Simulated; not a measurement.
# Ca: a trial structure relaxed, part 2 of 2

Aim: relax a trial structure of Ca and see where it ends.

DFT PBE, scalar-relativistic, plane waves, PAW.

### 3 Full relaxation

Contents of input.yaml:

```yaml
crystal:
  lattice:
    - [9.27156888, 0.0, 0.0]
    - [0.0, 9.27156888, 0.0]
    - [0.0, 0.0, 3.67458634]
  atoms:
    - { symbol: Ca, position: [0.5, 0.5, 0.0] }
    - { symbol: Ca, position: [0.0, 0.0, 0.0] }
    - { symbol: Ca, position: [0.86317998, 0.63682002, 0.0] }
    - { symbol: Ca, position: [0.13682002, 0.36317998, 0.0] }
    - { symbol: Ca, position: [0.63682002, 0.13682002, 0.0] }
    - { symbol: Ca, position: [0.36317998, 0.86317998, 0.0] }
basis:
  ecutwfc: 420
kpoints:
  mp_grid: { grid: [4, 4, 10] }
hamiltonian:
  xc: pbe
scf:
  occupations: { method: gaussian, width: 0.1 }
output:
  forces: true
  stress: true
  eigenvalues: true
  write_density: true
  write_potential: true
  elf: true
  volumetric_format: npy
relax:
  adjacent_minimum: "off"
  f_tol: 0.01
  max_steps: 80
  cell: { stress_tol: 0.05 }
```

Launch:

```bash
$ dft run input.yaml --threads 1 --pin off --max-ram 2560MiB --backend cpu --events-out ev --progress --plain --runs-dir out
```

Output:

```text
Warning: RAYON_NUM_THREADS=1 ignored (pool sized by the plan → 1); use --threads N
Engine: dft, x86_64-unknown-linux-gnu
Pseudopotentials: kind: paw
Pseudopotential: Ca, paw, valence charge 10, recommended cutoff 420 eV (normal), Ca.paw
Functional definition: PBE
  parameter kappa = 0.804
  parameter beta = 0.06672455060314922
  exchange = pbe_x(kappa = kappa, mu = beta*pi^2/3)
  correlation = pbe_c(beta = beta)
Crystal: 6 atoms, lattice volume = 315.875 Å³
Basis set: ecut = 420 eV, 6177 PW (Γ), exchange–correlation on 128×128×50 points (8 copies of the dense FFT grid, shifted against one another)
Bands: 36, of which v1, the nominal top of the filled ones, is band 30 counted from 1 (29 counted from 0)
Symmetry: 16 space group operations
Space group: P4/mbm (ITA 127), of the structure as read, at distance tolerance 6.8e-5 Å
k-points: 36 of 160
Non-local potential: Ca, projectors of the file, l = 0: 3, l = 1: 2, l = 2: 2
PAW form: soft (Blöchl's): semilocal exchange-correlation on the pseudo side does not see the compensation charge
PAW one-centre angular grid: Ca, 110 points (default); XC on 64 Gauss nodes
Initial density: superposition of atomic densities (neutral atoms: chi_scale 0, normalization atom), corrected by the library's trained network
Initial wavefunctions: pseudopotential atomic-orbital guess
Functional: x = pbe(κ = 0.804, μ = 0.2195149727645171), c = pbe(β = 0.06672455060314922)
SCF iter   1: F=—  HF=-10897.749406 eV  |F-HF|=—  |Δ(HF+E_count)|=         —  Δρ=1.96e-3  dr2=2.42e-2  ethr=1.77e-3  ⟨swp⟩=10.5  Hψ=6480  notcnv=0
preconditioner: auto → Kerker (q_TF=auto, 2.069 Å⁻¹)  [metal: Δε(μ)=0.025 eV  Ē_g=1.755 eV  σ=0.100 eV  W_gap=0.14  n_scr=46 (ndim 8)  ℏωp=7.2 eV  f_vac=0.000  D(μ)=8.71/eV (n_scr^D=62)]
SCF iter   2: F=—  HF=-10897.754798 eV  |F-HF|=—  |Δ(HF+E_count)|=   5.39e-3  Δρ=1.28e-3  dr2=1.07e-2  ethr=4.04e-5  ⟨swp⟩=2.2  Hψ=1793  notcnv=0
SCF iter   3: F=—  HF=-10897.754776 eV  |F-HF|=—  |Δ(HF+E_count)|=   2.21e-5  Δρ=3.26e-4  dr2=1.04e-3  ethr=1.78e-5  ⟨swp⟩=2.0  Hψ=1532  notcnv=0
SCF iter   4: F=—  HF=-10897.754662 eV  |F-HF|=—  |Δ(HF+E_count)|=   1.15e-4  Δρ=1.27e-4  dr2=8.61e-5  ethr=1.73e-6  ⟨swp⟩=2.0  Hψ=1508  notcnv=0
SCF iter   5: F=—  HF=-10897.754623 eV  |F-HF|=—  |Δ(HF+E_count)|=   3.85e-5  Δρ=3.68e-5  dr2=8.53e-6  ethr=1.43e-7  ⟨swp⟩=2.0  Hψ=1495  notcnv=0  defer=1
SCF iter   6: F=—  HF=-10897.754627 eV  |F-HF|=—  |Δ(HF+E_count)|=   3.58e-6  Δρ=9.30e-6  dr2=5.02e-7  ethr=1.42e-8  ⟨swp⟩=2.1  Hψ=1558  notcnv=0  defer=1
SCF iter   7: F=-10897.754627 eV  HF=-10897.754627 eV  |F-HF|=7.85e-9  |Δ(HF+E_count)|=   2.52e-7  Δρ=2.38e-6  dr2=3.39e-8  ethr=1.67e-10  ⟨swp⟩=17.2  Hψ=9878  notcnv=0
SCF 1 converged in 7 iterations: F = -10897.754627 eV  dr2 = 3.39e-8
relax step   1: F+E_penalty+E_count = -10897.75462696 eV  Δ(F+E_penalty+E_count) = +0.000e0 eV  max|allowed force component| = 1.480e-1 eV/Å  Δτ_max = 0.0000 Å  P = -0.393 GPa  Ω = 315.875 Å³  (7 SCF iters, dr2 threshold 1.00e-7 eV, accepted)
Crystal: 6 atoms, lattice volume = 310.624 Å³
Basis set: ecut = 420 eV, 6049 PW (Γ), exchange–correlation on 128×128×50 points (8 copies of the dense FFT grid, shifted against one another)
Initial density: handed on by an earlier stage of this run
Initial wavefunctions: those handed on with the density
iter 1 solved again at ethr=8.07e-5 eV; its pass at ethr=3.10e-3 eV (dr2=4.84e-2 eV) is discarded
SCF iter   1: F=—  HF=-10897.818356 eV  |F-HF|=—  |Δ(HF+E_count)|=         —  Δρ=1.52e-3  dr2=3.83e-2  ethr=8.07e-5  ⟨swp⟩=1.4  Hψ=7025  notcnv=0
preconditioner: auto → Kerker (q_TF=auto, 2.074 Å⁻¹)  [metal: Δε(μ)=0.008 eV  Ē_g=1.749 eV  σ=0.100 eV  W_gap=0.05  n_scr=46 (ndim 8)  ℏωp=7.3 eV  f_vac=0.000  D(μ)=9.20/eV (n_scr^D=78)]
SCF iter   2: F=—  HF=-10897.814078 eV  |F-HF|=—  |Δ(HF+E_count)|=   4.28e-3  Δρ=8.83e-4  dr2=1.23e-2  ethr=6.39e-5  ⟨swp⟩=1.4  Hψ=1319  notcnv=0
SCF iter   3: F=—  HF=-10897.812179 eV  |F-HF|=—  |Δ(HF+E_count)|=   1.90e-3  Δρ=1.41e-4  dr2=1.49e-4  ethr=2.06e-5  ⟨swp⟩=2.1  Hψ=1508  notcnv=0
SCF iter   4: F=—  HF=-10897.812090 eV  |F-HF|=—  |Δ(HF+E_count)|=   8.82e-5  Δρ=5.76e-5  dr2=2.77e-5  ethr=2.49e-7  ⟨swp⟩=2.4  Hψ=1591  notcnv=0
SCF iter   5: F=—  HF=-10897.812090 eV  |F-HF|=—  |Δ(HF+E_count)|=   4.44e-7  Δρ=1.50e-5  dr2=1.27e-6  ethr=4.62e-8  ⟨swp⟩=2.0  Hψ=1536  notcnv=0
SCF iter   6: F=-10897.812090 eV  HF=-10897.812090 eV  |F-HF|=2.13e-8  |Δ(HF+E_count)|=   8.11e-8  Δρ=5.13e-6  dr2=1.51e-7  ethr=1.00e-9  ⟨swp⟩=16.1  Hψ=10029  notcnv=0
SCF 2 converged in 6 iterations: F = -10897.812090 eV  dr2 = 1.51e-7
relax step   2: F+E_penalty+E_count = -10897.81208981 eV  Δ(F+E_penalty+E_count) = -5.746e-2 eV  max|allowed force component| = 7.444e-2 eV/Å  Δτ_max = 0.0538 Å  P = -0.295 GPa  Ω = 310.624 Å³  energy of the carried Pulay correction = +1.771e-4 eV  (6 SCF iters, dr2 threshold 6.00e-7 eV, accepted)
Crystal: 6 atoms, lattice volume = 300.281 Å³
Basis set: ecut = 420 eV, 5887 PW (Γ), exchange–correlation on 128×128×50 points (8 copies of the dense FFT grid, shifted against one another)
iter 1 solved again at ethr=8.47e-5 eV; its pass at ethr=3.10e-3 eV (dr2=5.08e-2 eV) is discarded
SCF iter   1: F=—  HF=-10897.848268 eV  |F-HF|=—  |Δ(HF+E_count)|=         —  Δρ=1.83e-3  dr2=5.24e-2  ethr=8.47e-5  ⟨swp⟩=1.8  Hψ=7192  notcnv=0
preconditioner: auto → Kerker (q_TF=auto, 2.086 Å⁻¹)  [metal: Δε(μ)=0.013 eV  Ē_g=1.768 eV  σ=0.100 eV  W_gap=0.08  n_scr=46 (ndim 8)  ℏωp=7.4 eV  f_vac=0.000  D(μ)=9.38/eV (n_scr^D=78)]
SCF iter   2: F=—  HF=-10897.842757 eV  |F-HF|=—  |Δ(HF+E_count)|=   5.51e-3  Δρ=1.09e-3  dr2=1.82e-2  ethr=8.47e-5  ⟨swp⟩=1.2  Hψ=1306  notcnv=0
SCF iter   3: F=—  HF=-10897.840266 eV  |F-HF|=—  |Δ(HF+E_count)|=   2.49e-3  Δρ=1.69e-4  dr2=2.07e-4  ethr=3.04e-5  ⟨swp⟩=2.0  Hψ=1518  notcnv=0
SCF iter   4: F=—  HF=-10897.840346 eV  |F-HF|=—  |Δ(HF+E_count)|=   7.94e-5  Δρ=7.45e-5  dr2=3.89e-5  ethr=3.45e-7  ⟨swp⟩=2.7  Hψ=1754  notcnv=0
SCF iter   5: F=—  HF=-10897.840346 eV  |F-HF|=—  |Δ(HF+E_count)|=   7.62e-7  Δρ=2.10e-5  dr2=2.01e-6  ethr=6.49e-8  ⟨swp⟩=2.0  Hψ=1516  notcnv=0
SCF iter   6: F=-10897.840346 eV  HF=-10897.840347 eV  |F-HF|=7.77e-8  |Δ(HF+E_count)|=   8.54e-8  Δρ=6.01e-6  dr2=2.24e-7  ethr=1.00e-9  ⟨swp⟩=16.0  Hψ=10030  notcnv=0
SCF 3 converged in 6 iterations: F = -10897.840346 eV  dr2 = 2.24e-7
relax step   3: F+E_penalty+E_count = -10897.84034642 eV  Δ(F+E_penalty+E_count) = -2.826e-2 eV  max|allowed force component| = 1.264e-2 eV/Å  Δτ_max = 0.0595 Å  P = -0.012 GPa  Ω = 300.281 Å³  energy of the carried Pulay correction = +5.346e-4 eV  (6 SCF iters, dr2 threshold 6.00e-7 eV, accepted)
Crystal: 6 atoms, lattice volume = 299.700 Å³
Basis set: ecut = 420 eV, 5871 PW (Γ), exchange–correlation on 128×128×50 points (8 copies of the dense FFT grid, shifted against one another)
iter 1 solved again at ethr=2.89e-6 eV; its pass at ethr=3.10e-3 eV (dr2=1.73e-3 eV) is discarded
SCF iter   1: F=—  HF=-10897.841637 eV  |F-HF|=—  |Δ(HF+E_count)|=         —  Δρ=3.69e-4  dr2=2.05e-3  ethr=2.89e-6  ⟨swp⟩=3.4  Hψ=6947  notcnv=0
preconditioner: auto → Kerker (q_TF=auto, 2.087 Å⁻¹)  [metal: Δε(μ)=0.011 eV  Ē_g=1.771 eV  σ=0.100 eV  W_gap=0.06  n_scr=46 (ndim 8)  ℏωp=7.4 eV  f_vac=0.000  D(μ)=9.19/eV (n_scr^D=78)]
SCF iter   2: F=—  HF=-10897.841396 eV  |F-HF|=—  |Δ(HF+E_count)|=   2.41e-4  Δρ=2.12e-4  dr2=6.26e-4  ethr=2.89e-6  ⟨swp⟩=1.5  Hψ=1348  notcnv=0
SCF iter   3: F=—  HF=-10897.841275 eV  |F-HF|=—  |Δ(HF+E_count)|=   1.20e-4  Δρ=3.79e-5  dr2=9.65e-6  ethr=1.04e-6  ⟨swp⟩=2.0  Hψ=1469  notcnv=0
SCF iter   4: F=—  HF=-10897.841332 eV  |F-HF|=—  |Δ(HF+E_count)|=   5.70e-5  Δρ=1.30e-5  dr2=1.36e-6  ethr=1.61e-8  ⟨swp⟩=2.4  Hψ=2428  notcnv=0
SCF iter   5: F=—  HF=-10897.841332 eV  |F-HF|=—  |Δ(HF+E_count)|=   6.58e-8  Δρ=4.40e-6  dr2=9.70e-8  ethr=2.26e-9  ⟨swp⟩=2.6  Hψ=2082  notcnv=0
SCF iter   6: F=-10897.841332 eV  HF=-10897.841332 eV  |F-HF|=6.88e-9  |Δ(HF+E_count)|=   1.94e-8  Δρ=2.07e-6  dr2=1.52e-8  ethr=6.19e-11  ⟨swp⟩=13.1  Hψ=8886  notcnv=0
SCF 4 converged in 6 iterations: F = -10897.841332 eV  dr2 = 1.52e-8
relax step   4: F+E_penalty+E_count = -10897.84133223 eV  Δ(F+E_penalty+E_count) = -9.858e-4 eV  max|allowed force component| = 4.209e-4 eV/Å  Δτ_max = 0.0125 Å  P = -0.006 GPa  Ω = 299.700 Å³  energy of the carried Pulay correction = +5.551e-4 eV  (6 SCF iters, dr2 threshold 3.71e-8 eV, accepted)
Basis set: ecut = 420 eV, 5871 PW (Γ), exchange–correlation on 128×128×48 points (8 copies of the dense FFT grid, shifted against one another)
Initial wavefunctions: pseudopotential atomic-orbital guess (no wavefunctions were taken with the density)
iter 1 solved again at ethr=2.41e-6 eV; its pass at ethr=3.10e-3 eV (dr2=1.45e-3 eV) is discarded
SCF iter   1: F=—  HF=-10897.840609 eV  |F-HF|=—  |Δ(HF+E_count)|=         —  Δρ=4.75e-5  dr2=8.91e-7  ethr=2.41e-6  ⟨swp⟩=4.4  Hψ=10241  notcnv=0
eigensolver tolerance schedule: the retry pair's looser diagonalisation over-reported the residual by 1622.96 of it (diagonalisation noise at an unbounded share of the residual, at the tolerance the schedule requests for it); recorded, not acted on — ethr = c·dr2/N_el stays at c = 1.0e-1
preconditioner: auto → Kerker (q_TF=auto, 2.087 Å⁻¹)  [metal: Δε(μ)=0.013 eV  Ē_g=1.768 eV  σ=0.100 eV  W_gap=0.07  n_scr=46 (ndim 8)  ℏωp=7.4 eV  f_vac=0.000  D(μ)=9.12/eV (n_scr^D=78)]
SCF iter   2: F=—  HF=-10897.840804 eV  |F-HF|=—  |Δ(HF+E_count)|=   1.96e-4  Δρ=2.45e-5  dr2=2.25e-7  ethr=1.49e-9  ⟨swp⟩=3.1  Hψ=2520  notcnv=0
SCF iter   3: F=—  HF=-10897.840804 eV  |F-HF|=—  |Δ(HF+E_count)|=   1.60e-7  Δρ=9.94e-7  dr2=1.30e-9  ethr=3.76e-10  ⟨swp⟩=2.2  Hψ=2218  notcnv=0
SCF iter   4: F=—  HF=-10897.840804 eV  |F-HF|=—  |Δ(HF+E_count)|=  8.62e-10  Δρ=3.04e-7  dr2=3.19e-10  ethr=1.00e-12  ⟨swp⟩=10.8  Hψ=7484  notcnv=0
SCF iter   5: F=-10897.840804 eV  HF=-10897.840804 eV  |F-HF|=3.64e-12  |Δ(HF+E_count)|=  5.09e-11  Δρ=9.02e-8  dr2=5.50e-11  ethr=1.00e-12  ⟨swp⟩=5.6  Hψ=5936  notcnv=0
SCF 5 converged in 5 iterations: F = -10897.840804 eV  dr2 = 5.50e-11
relax step   5: F+E_penalty+E_count = -10897.84080429 eV  Δ(F+E_penalty+E_count) = +5.279e-4 eV  max|allowed force component| = 4.232e-4 eV/Å  Δτ_max = 0.0000 Å  P = -0.006 GPa  Ω = 299.700 Å³  stress off target by 2.76e-2 GPa  SCF on the basis re-selected at this cell (its energy is not comparable with the rows above)  (5 SCF iters)
basis re-selected at this cell: Δ(F+E_penalty+E_count) = +5.279e-4 eV, ΔP = -0.000 GPa vs the last step (what re-selecting the basis moved, of the pressure what is left beyond the Pulay correction that the steps carried, after the strain that the cell walked since its last selection, with what the two solves' SCF thresholds leave and, on support functions, any second-order correction that the steps lacked; it is no measure of the basis error at this ecutwfc). The dense FFT grid was sized anew with the basis: this SCF ran on 64×64×24 points, the steps before it on 64×64×25, so part of this shift can come from that change (see relax.cell in the input reference). This SCF's stress stands 2.76e-2 GPa from its target on what of the cell is left free (relax.cell.stress_tol is 5.00e-2 GPa) and its largest allowed force component is 4.23e-4 eV/Å (relax.f_tol is 1.00e-2 eV/Å): within both
SCF converged after 5 iterations
Free energy (F): -10897.840804 eV
Harris-Foulkes:  -10897.840804 eV  (|F-HF|=3.64e-12)
Internal energy: -10897.795218 eV  (E = F + TS)
E sigma→0 (E₀):  -10897.818011 eV
Entropy (-TS):   -0.045587 eV (-7.598 meV/atom)
Fermi energy:    3.761503 eV
--- Per-component energies (eV) ---
  E_band       = -1141.903081
  E_kinetic    = 1650.229946
  E_local      = -5603.109038  (includes V_loc(G=0)·N_el)
  E_nonlocal   = 382.672606
  E_hartree    = 1913.991051
  E_xc         = -812.709834
  E_vxc        = -1012.794313  (∫ρ·V_xc dr)
  E_paw        = -5149.480051  (= ΣΔE_a)
  E_vpaw       = -386.884408  (= ΣTr[D̂ρ^β])
  E_aug_tail   = -0.000036  (compensation charges beyond the density's cutoff)
  E_ewald      = -3279.389862
  E_smearing   = -0.045587  (= −TS)
  E_closure    = -0.000000  (closes the sum)
  Σ components = -10897.840804   (vs F -10897.840804, Δ=0.00e0)
--- Forces (eV/Å), atoms counted from 1 ---
  atom   1  Ca     0.00000000     0.00000000    -0.00000000
  atom   2  Ca    -0.00000000    -0.00000000     0.00000000
  atom   3  Ca    -0.00042322     0.00042322    -0.00000000
  atom   4  Ca     0.00042322    -0.00042322     0.00000000
  atom   5  Ca     0.00042322     0.00042322     0.00000000
  atom   6  Ca    -0.00042322    -0.00042322    -0.00000000
  max |Σ_I F_I| component: 2.60e-18 eV/Å
--- Stress (GPa, compression-positive) ---
        0.004179      -0.000000      -0.000000
       -0.000000       0.004179      -0.000000
       -0.000000      -0.000000      -0.027585
  P = ⅓ Tr σ = -0.0064 GPa (-0.064 kbar)
--- Band table (eV; the first three rows and the last of 36) ---
  k-point 0: bands = ["-38.7934", "-38.7926", "-38.7896", "-38.7896", "-38.5183", "-38.5177", "-19.8137", "-19.8137", "-19.8044", "-19.8011", "-19.7788", "-19.7754", "-19.7624", "-19.7624", "-19.6663", "-19.6654", "-19.6620", "-19.6620", "-19.5321", "-19.5321", "-19.5052", "-19.5052", "-19.3850", "-19.3844", "0.1363", "1.7028", "1.9649", "2.0766", "2.0766", "3.2471", "3.4955", "3.6376", "3.6376", "4.4639", "4.5296", "4.5632"]
  k-point 1: bands = ["-38.7920", "-38.7912", "-38.7882", "-38.7882", "-38.5169", "-38.5163", "-19.8117", "-19.8117", "-19.8025", "-19.7993", "-19.7770", "-19.7737", "-19.7607", "-19.7607", "-19.6835", "-19.6824", "-19.6789", "-19.6789", "-19.5303", "-19.5303", "-19.5036", "-19.5036", "-19.4021", "-19.4015", "0.2732", "1.8276", "2.1008", "2.1946", "2.1946", "3.3697", "3.5864", "3.6788", "3.6788", "4.4986", "4.5834", "4.6102"]
  k-point 2: bands = ["-38.7883", "-38.7875", "-38.7845", "-38.7845", "-38.5132", "-38.5126", "-19.8065", "-19.8065", "-19.7976", "-19.7945", "-19.7724", "-19.7692", "-19.7564", "-19.7564", "-19.7281", "-19.7268", "-19.7228", "-19.7228", "-19.5257", "-19.5257", "-19.4994", "-19.4994", "-19.4469", "-19.4461", "0.6716", "2.1808", "2.4797", "2.5201", "2.5201", "3.6875", "3.7715", "3.7715", "3.8517", "4.5884", "4.6658", "4.7373"]
  k-point 35: bands = ["-38.7779", "-38.7779", "-38.7751", "-38.7751", "-38.5031", "-38.5031", "-19.8415", "-19.8415", "-19.8366", "-19.8366", "-19.7888", "-19.7888", "-19.7885", "-19.7885", "-19.7630", "-19.7630", "-19.7390", "-19.7390", "-19.5616", "-19.5616", "-19.5141", "-19.5141", "-19.4885", "-19.4885", "3.5077", "3.5077", "3.5213", "3.5213", "3.5906", "3.5906", "3.9334", "3.9334", "3.9362", "3.9362", "4.5332", "4.5332"]
--- Relaxed structure (4 steps of the walk, 4 accepted, 1 SCFs on fresh bases) ---
  F+E_penalty+E_count = -10897.84080429 eV   max|allowed force component| = 4.232e-4 eV/Å   (the final SCF, on the basis selected at the relaxed cell)
  cell:  # Å, volume = 299.7000 Å³
    - [9.178270740784354, -3.7690329131312588e-34, 1.4830325158190389e-33]
    - [-2.4580649433464732e-34, 9.178270740784354, 3.850968411242808e-34]
    - [1.7210884693826584e-34, 1.5262482653016028e-34, 3.5576642744896017]
  atoms:
    - { symbol: Ca, position: [0.5, 0.5, 6.722132055081605e-35] }
    - { symbol: Ca, position: [-2.806520932588065e-19, -3.74202791011742e-19, -1.5757769457039014e-34] }
    - { symbol: Ca, position: [0.8535826853811659, 0.6464173146188342, 4.680924240183222e-34] }
    - { symbol: Ca, position: [0.14641731461883406, 0.35358268538116594, 5.598136979475576e-34] }
    - { symbol: Ca, position: [0.6464173146188342, 0.14641731461883406, -4.753263935395268e-34] }
    - { symbol: Ca, position: [0.35358268538116594, 0.8535826853811659, -4.6222335440677884e-34] }
```

It took 2.2 min on 1 thread of Intel Xeon Platinum 8259CL at 2.50GHz (Skylake/Cascade Lake), shared host; peak memory 0.68 GiB.

The steps of the relaxation:

```
step  energy from step 1 (eV/cell)  largest force component (eV/Å)  pressure (GPa)  volume (Å³)
   1                        0.0000                          0.1480           -0.39       315.87
   2                       -0.0575                          0.0744           -0.29       310.62
   3                       -0.0857                          0.0126           -0.01       300.28
   4                       -0.0867                          0.0004           -0.01       299.70
   5                       -0.0862                          0.0004           -0.01       299.70
```

Step 1 is the start. Step 5 repeats the geometry before it on a plane-wave basis chosen anew for that cell, so its energy need not be comparable with the rows above.

|  | before | after | change |
| --- | --- | --- | --- |
| a (Å) | 9.272 | 9.178 | -1.0 % |
| b (Å) | 9.272 | 9.178 | -1.0 % |
| c (Å) | 3.675 | 3.558 | -3.2 % |
| volume (Å³/atom) | 52.65 | 49.95 | -5.1 % |
| shortest distance (Å) | 3.588 | 3.513 | -2.1 % |
| space group (0.01 Å) | P4/mbm | P4/mbm | same |

The run keeps the 16 symmetry operations of the start, so it could not have lowered the symmetry.

Density in a lattice plane of the grid's cell (edges 9.18 and 9.18 Å, at 0.000 of the third edge), which holds Ca.

Values in e/Å³, 12 rows by 12 columns:
```
1.36 0.24 0.06 0.21 2.63 1.02 0.05 0.03 0.03 0.03 0.05 0.24
0.06 0.05 0.05 0.46 5.89 2.63 0.06 0.03 0.02 0.03 0.05 0.06
0.05 0.03 0.03 0.07 0.46 0.21 0.05 0.03 0.03 0.07 0.46 0.21
0.06 0.03 0.02 0.03 0.05 0.06 0.06 0.05 0.05 0.46 5.89 2.63
0.05 0.03 0.03 0.03 0.05 0.24 1.36 0.24 0.06 0.21 2.63 1.02
0.04 0.05 0.06 0.05 0.06 1.36 6.95 1.36 0.06 0.05 0.06 0.05
0.05 1.02 2.63 0.21 0.06 0.24 1.36 0.24 0.05 0.03 0.03 0.03
0.06 2.63 5.89 0.46 0.05 0.05 0.06 0.06 0.05 0.03 0.02 0.03
0.05 0.21 0.46 0.07 0.03 0.03 0.05 0.21 0.46 0.07 0.03 0.03
0.06 0.06 0.05 0.03 0.02 0.03 0.06 2.63 5.89 0.46 0.05 0.05
1.36 0.24 0.05 0.03 0.03 0.03 0.05 1.02 2.63 0.21 0.06 0.24
6.95 1.36 0.06 0.05 0.06 0.05 0.04 0.05 0.06 0.05 0.06 1.36
```
Columns run along the first of these edges and rows up along the second, over one cell in 12 and 12 even steps from the bottom left corner. Atoms in the plane (fractional): Ca at (0.50, 0.50), Ca at (1.00, 1.00), Ca at (0.85, 0.65), Ca at (0.15, 0.35), Ca at (0.65, 0.15), Ca at (0.35, 0.85).

ELF in the same plane.

Ten even steps from ' ' (0.04) to '@' (0.86):
```
@@@@**  ....  --****--    --::....::--==..  **@@
**==    ..  --@@@@@@@@--  ..--------====::    ==
      ::..  ++@@@@@@@@++  ..--------------::    
::--====::  --@@@@@@%%::  ..----::..          ..
..--==--::    ::++==..  ..--==--::    ::++==..  
  ..----::..          ..::--====::  --@@@@@@%%::
  ..--------------::          ::..  ++@@@@@@@@++
  ..--------====::    ==**==    ..  --@@@@@@@@--
  --::....::--==..  **@@@@@@**  ....  --****--  
::..        ..--  ..@@@@%%@@@@..  --..        ..
    --****--  ....  **@@@@@@**  ..==--::....::--
  --@@@@@@@@--  ..    ==**==    ::====--------..
  ++@@@@@@@@++  ..::          ::--------------..
  ::%%@@@@@@--  ::====--::..          ..::----..
..  ..==++::    ::--==--..  ..==++::    ::--==--
::..          ..::----..  ::%%@@@@@@--  ::====--
      ::--------------..  ++@@@@@@@@++  ..::    
**==    ::====--------..  --@@@@@@@@--  ..    ==
@@@@**  ..==--::....::--    --****--  ....  **@@
%%@@@@..  --..        ..::..        ..--  ..@@@@
```
Columns run along the first of these edges and rows up along the second, over one cell in 24 and 20 even steps from the bottom left corner. Atoms in the plane (fractional): Ca at (0.50, 0.50), Ca at (1.00, 1.00), Ca at (0.85, 0.65), Ca at (0.15, 0.35), Ca at (0.65, 0.15), Ca at (0.35, 0.85).

Both are smooth fields of the valence electrons: close to the nuclei they are not physical.

Outside the cores ELF peaks at 0.68 between the atoms, 2.4 Å from Ca.

### 4 Results

What follows sums up all 2 parts. Changes of volume or cell count from the first structure of part 1.

| quantity | value |
| --- | --- |
| symmetry at the end (tolerance 0.05 Å) | space group P4/mbm (No. 127) |
| conventional cell | a = 9.178 Å, b = 9.178 Å, c = 3.558 Å, α = 90.00°, β = 90.00°, γ = 90.00° |
| volume | 49.95 Å³/atom |
| energy over the standard state | +0.56 eV/atom |
| gap on the mesh | none (metal) |

In words: The space group P4/mbm (No. 127) is kept, and the volume per atom shrinks by 5.1 % from the first guess. It lies above the element's standard state, so it is metastable at best. No finished test with a distortion of lower symmetry is shown, so the end may be a saddle point.
